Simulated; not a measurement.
# C2H3ClFNSi: one molecule under many settings, part 2 of 2

Gaussian basis; the settings change from run to run. The steps go on from the part before.

## 6. BHLYP/aug-cc-pVDZ

Set apart from the defaults: multiplicity 3, density fitting with def2-universal-jkfit, high accuracy.

File in.yaml:

```yaml
crystal:
  periodic: [false, false, false]
  atoms:
    - {symbol: C, position_ang: [-0.426014, -0.887596, 0.803718]}
    - {symbol: Si, position_ang: [0.477488, 0.026140, -0.502830]}
    - {symbol: F, position_ang: [2.043240, -0.047591, -0.279431]}
    - {symbol: Cl, position_ang: [0.058982, -0.657193, -2.363688]}
    - {symbol: C, position_ang: [0.042417, 1.819642, -0.473438]}
    - {symbol: N, position_ang: [-0.268925, 2.926751, -0.420912]}
    - {symbol: H, position_ang: [-0.173418, -0.485612, 1.787678]}
    - {symbol: H, position_ang: [-1.503686, -0.793936, 0.654476]}
    - {symbol: H, position_ang: [-0.161585, -1.946905, 0.777327]}
basis:
  gaussian: {orbitals: aug-cc-pVDZ, fitting: {mean_field: def2-universal-jkfit}}
magnetization: {spin_polarized: true, initial_magnetization: 2}
hamiltonian: {xc: {name: BHLYP}}
accuracy: high
output: {forces: true}
```

Started as:

```sh
> dft run in.yaml --threads 2 --pin off --events-out ev --progress --plain --max-ram 32768MiB --backend cpu
```

What it wrote, cut to the lines that bear on the results:

```text
Functional definition: BHLYP
  name "BHLYP"
  cite "Becke, J. Chem. Phys. 98, 1372 (1993) doi:10.1063/1.464304"
  cite "Becke, Phys. Rev. A 38, 3098 (1988) doi:10.1103/PhysRevA.38.3098"
  cite "Lee, Yang & Parr, Phys. Rev. B 37, 785 (1988) doi:10.1103/PhysRevB.37.785"
[...]
614 factors; integrals over basis functions are off by at most 2.4e-1 eV
[...]
mean field -26725.08539076 eV, -982.1287731971 hartree, gradient 4.6e-8 eV, S^2 2.007019; 6 other end points of the search recorded, 0 dependent functions left out
[...]
reference -26725.08542819 eV, -982.1287745723 hartree; 32, 30 occupied and 141, 143 virtual orbitals, 614 factors
Total energy: -26725.08542819 eV, -982.1287745723 hartree
Atom 0 at    -0.426014    -0.887596     0.803718 Å, force    -0.123536    -0.102223     0.228152 eV/Å
Atom 1 at     0.477488     0.026140    -0.502830 Å, force    -1.472180     1.397725     0.411111 eV/Å
Atom 2 at     2.043240    -0.047591    -0.279431 Å, force     1.467101    -0.394723     0.041826 eV/Å
Atom 3 at     0.058982    -0.657193    -2.363688 Å, force     0.037370    -0.374141    -0.789641 eV/Å
Atom 4 at     0.042417     1.819642    -0.473438 Å, force     4.050877   -14.638628    -0.451340 eV/Å
Atom 5 at    -0.268925     2.926751    -0.420912 Å, force    -4.025955    14.158930     0.556649 eV/Å
Atom 6 at    -0.173418    -0.485612     1.787678 Å, force    -0.001100    -0.054793    -0.027297 eV/Å
Atom 7 at    -1.503686    -0.793936     0.654476 Å, force     0.066694    -0.036621     0.005426 eV/Å
Atom 8 at    -0.161585    -1.946905     0.777327 Å, force     0.000729     0.044475     0.025114 eV/Å
Dipole moment:    -0.223836    -0.397528     0.297751 e Å
```

It took 45 s on 2 threads of AMD EPYC 7R13, shared host; peak memory 0.62 GiB.

Largest force 15.195 eV/Å, dipole 2.62 D, ⟨S²⟩ 2.007.

## 7. wB97/def2-SVPD

Set apart from the defaults: multiplicity 3, high accuracy.

Changes to in.yaml since step 6:

```diff
@@ -13,6 +13,5 @@
 basis:
-  gaussian: {orbitals: aug-cc-pVDZ, fitting: {mean_field: def2-universal-jkfit}}
+  gaussian: {orbitals: def2-SVPD}
 magnetization: {spin_polarized: true, initial_magnetization: 2}
-hamiltonian: {xc: {name: BHLYP}}
+hamiltonian: {xc: {name: wB97}}
 accuracy: high
-output: {forces: true}
```

Launched as before.

What it wrote, cut to the lines that bear on the results:

```text
Functional definition: wB97
  name "wB97"
  cite "Chai & Head-Gordon, J. Chem. Phys. 128, 084106 (2008) doi:10.1063/1.2834918"
  cite "Becke, J. Chem. Phys. 107, 8554 (1997) doi:10.1063/1.475007"
[...]
  # The coefficients of nought are those of the uniform gas.
[...]
      + integral(e_c_pw_opposite_spin*poly(b97_u_opposite, 1, cos1, cos2, cos3, cos4))
3083 factors; integrals over basis functions are off by at most 3.9e-9 eV
872 factors; integrals over basis functions are off by at most 2.2e-9 eV
[...]
mean field -26715.06774385 eV, -981.7606314633 hartree, gradient 2.3e-8 eV, S^2 2.005988; 6 other end points of the search recorded, 0 dependent functions left out
reference -26715.06774262 eV, -981.7606314180 hartree; 32, 30 occupied and 126, 128 virtual orbitals, 3083 factors
Total energy: -26715.06774262 eV, -981.7606314180 hartree
```

Run time: 2.2 min. Hardware: 2 threads of AMD EPYC 7R13, shared host; peak memory 1.7 GiB.

⟨S²⟩ 2.006.

## 8. wB97M-V/def2-TZVPP

Changes to in.yaml since step 7:

```diff
@@ -13,5 +13,4 @@
 basis:
-  gaussian: {orbitals: def2-SVPD}
-magnetization: {spin_polarized: true, initial_magnetization: 2}
-hamiltonian: {xc: {name: wB97}}
-accuracy: high
+  gaussian: {orbitals: def2-TZVPP}
+hamiltonian: {xc: {name: wB97M-V}}
+output: {forces: true}
```

Same command.

What it wrote, cut to the lines that bear on the results:

```text
Functional definition: wB97M-V
  name "wB97M-V"
  cite "Mardirossian & Head-Gordon, J. Chem. Phys. 144, 214110 (2016) doi:10.1063/1.4952647"
  cite "Becke, J. Chem. Phys. 107, 8554 (1997) doi:10.1063/1.475007"
  cite "Vydrov & Van Voorhis, J. Chem. Phys. 133, 244103 (2010) doi:10.1063/1.3521275"
  # Of w^i u^j: cxij and so on, Table III.
[...]
  gx(w, u) = 1 - cx + cx01*u + cx10*w
  gss(w, u) = css00 + css04*u^4 + css10*w + css20*w^2 + css43*w^4*u^3
  gos(w, u) = cos00 + cos10*w + (cos20 + cos21*u)*w^2 + (cos60 + cos61*u)*w^6
[...]
      + integral(e_c_pw_mod_opposite_spin*gos(b97_w_opposite, b97_u_opposite)) + vv10(b, c)
1449 factors; their error is unknown
291 factors; integrals over basis functions are off by at most 1.9e-5 eV
[...]
Total energy: -26733.94654253 eV, -982.4544145180 hartree
Atom 0 at    -0.426014    -0.887596     0.803718 Å, force    -0.002365    -0.010323     0.016046 eV/Å
Atom 1 at     0.477488     0.026140    -0.502830 Å, force    -0.135552    -0.087976     0.048125 eV/Å
Atom 2 at     2.043240    -0.047591    -0.279431 Å, force     0.127020    -0.002477     0.018553 eV/Å
Atom 3 at     0.058982    -0.657193    -2.363688 Å, force    -0.006581    -0.017900    -0.033438 eV/Å
Atom 4 at     0.042417     1.819642    -0.473438 Å, force    -0.075961     0.292009     0.018517 eV/Å
Atom 5 at    -0.268925     2.926751    -0.420912 Å, force     0.060822    -0.213646    -0.010639 eV/Å
Atom 6 at    -0.173418    -0.485612     1.787678 Å, force    -0.021297    -0.031549    -0.070870 eV/Å
Atom 7 at    -1.503686    -0.793936     0.654476 Å, force     0.074807    -0.006168     0.010782 eV/Å
Atom 8 at    -0.161585    -1.946905     0.777327 Å, force    -0.020892     0.078031     0.002923 eV/Å
Dipole moment:    -0.144292    -0.685141     0.256910 e Å
```

Run time: 14 s. Hardware: 2 threads of AMD EPYC 7R13, shared host; peak memory 0.95 GiB.

Largest force 0.302 eV/Å, dipole 3.58 D.

## 9. PBE0/cc-pVDZ

Options: a point charge of 2.00 e beside it, high accuracy.

Changes to in.yaml since step 8:

```diff
@@ -13,4 +13,4 @@
 basis:
-  gaussian: {orbitals: def2-TZVPP}
-hamiltonian: {xc: {name: wB97M-V}}
-output: {forces: true}
+  gaussian: {orbitals: cc-pVDZ, point_charges: [{charge: 2.00, position_ang: [6.710, 0.999, -0.049]}]}
+hamiltonian: {xc: {name: PBE0}}
+accuracy: high
```

Launched as before.

What it wrote:

```text
Functional definition: PBE0
  name "PBE0"
  cite "Adamo & Barone, J. Chem. Phys. 110, 6158 (1999) doi:10.1063/1.478522"
  cite "Perdew, Burke & Ernzerhof, Phys. Rev. Lett. 77, 3865 (1996) doi:10.1103/PhysRevLett.77.3865"
  parent pbe
  parameter a = 0.25
  parameter kappa = 0.804
  parameter beta = 0.06672455060314922
  exchange = (1 - a)*pbe_x(kappa = kappa, mu = beta*pi^2/3) + a*exact_x
  correlation = pbe_c(beta = beta)
2448 factors; integrals over basis functions are off by at most 3.8e-9 eV
mean field evaluation 1: about -26712.5361 eV, gradient 5.5e1 eV
mean field evaluation 2: about -26707.7725 eV, gradient 7.2e1 eV
mean field evaluation 4: about -26718.9735 eV, gradient 3.4e0 eV
mean field evaluation 8: about -26719.2508 eV, gradient 6.6e-1 eV
mean field evaluation 16: about -26719.2518 eV, gradient 6.9e-5 eV
mean field -26719.25179053 eV, -981.9143923426 hartree, gradient 9.0e-8 eV, S^2 0.000000; 0 other end points of the search recorded, 0 dependent functions left out
reference -26719.25179289 eV, -981.9143924294 hartree; 31, 31 occupied and 76, 76 virtual orbitals, 2448 factors
Total energy: -26719.25179289 eV, -981.9143924294 hartree
```

Run time: 5.5 s. Hardware: 2 threads of AMD EPYC 7R13, shared host.

## 10. revPBE/x2c-TZVPPall

This run has D3(BJ) with three-body dispersion.

Changes to in.yaml since step 9:

```diff
@@ -13,4 +13,3 @@
 basis:
-  gaussian: {orbitals: cc-pVDZ, point_charges: [{charge: 2.00, position_ang: [6.710, 0.999, -0.049]}]}
-hamiltonian: {xc: {name: PBE0}}
-accuracy: high
+  gaussian: {orbitals: x2c-TZVPPall}
+hamiltonian: {xc: {name: revPBE}, dispersion: d3bjatm}
```

Launched as before.

What it wrote:

```text
Functional definition: revPBE
  name "revPBE"
  cite "Zhang & Yang, Phys. Rev. Lett. 80, 890 (1998) doi:10.1103/PhysRevLett.80.890"
  cite "Perdew, Burke & Ernzerhof, Phys. Rev. Lett. 77, 3865 (1996) doi:10.1103/PhysRevLett.77.3865"
  parameter kappa = 1.245
  parameter beta = 0.06672455060314922
  exchange = pbe_x(kappa = kappa, mu = beta*pi^2/3)
  correlation = pbe_c(beta = beta)
1447 factors; their error is unknown
mean field evaluation 1: about -26777.1698 eV, gradient 8.0e1 eV
mean field evaluation 2: about -26750.9704 eV, gradient 1.3e2 eV
mean field evaluation 4: about -26789.9987 eV, gradient 1.0e1 eV
mean field evaluation 8: about -26790.2075 eV, gradient 1.2e-1 eV
mean field evaluation 16: about -26790.1752 eV, gradient 7.9e-4 eV
mean field -26790.17519035 eV, -984.5207792123 hartree, gradient 1.5e-5 eV, S^2 0.000000; 0 other end points of the search recorded, 0 dependent functions left out
reference -26790.17523698 eV, -984.5207809262 hartree; 31, 31 occupied and 219, 219 virtual orbitals, 1447 factors
Total energy: -26790.73490144 eV, -984.5413482156 hartree
Relativity: scalar
```

It took 3.1 s on 2 threads of AMD EPYC 7R13, shared host.

## 11. The runs in one table

```
                 level  charge  multiplicity               geometry  functions  energy (eV)     time
B2GP-PLYP/ANO-RCC-VTZP       0             3                relaxed        230   -26775.608  2.9 min
      wB97X/def2-mTZVP       0             1  relaxed, point charge        129   -26734.361    5.5 s
       B97/aug-cc-pVTZ       0             1                 shaken        353   -26714.393    6.5 s
        PBE0/6-31++G**       0             1                relaxed        140   -26718.353     11 s
     BHLYP/aug-cc-pVDZ       0             3                relaxed        173   -26725.085     45 s
        wB97/def2-SVPD       0             3                relaxed        158   -26715.068  2.2 min
    wB97M-V/def2-TZVPP       0             1                relaxed        250   -26733.947     14 s
          PBE0/cc-pVDZ       0             1  relaxed, point charge        107   -26719.252    5.5 s
   revPBE/x2c-TZVPPall       0             1                relaxed        250   -26790.735    3.1 s
```

## 12. Results

The summary covers parts 1 to 2.

| quantity | value |
| --- | --- |
| runs | 9 |
| quickest | revPBE/x2c-TZVPPall, 3.1 s |
| slowest | B2GP-PLYP/ANO-RCC-VTZP, 2.9 min |
| spread of total energies, same state and geometry | 72.4 eV |
| dipole, same state and geometry | 3.58 to 3.64 D |

In words: B2GP-PLYP/ANO-RCC-VTZP took 57 times as long as revPBE/x2c-TZVPPall. The jobs differ in tasks and options as well as level. Total energies at one charge and spin differ by 72 eV between levels, so only differences within one level mean anything. Some of these runs are scalar-relativistic and others not, which shifts the totals of all-electron atoms past neon by eV; core potentials, where a basis has them, take the core out of the total altogether. At the PBE0-D4/def2-TZVP geometry and in the same state, runs without warnings or point charges leave forces up to 1.31 eV/Å (PBE0/6-31++G**), against 92.0 eV/Å where the atoms were moved.
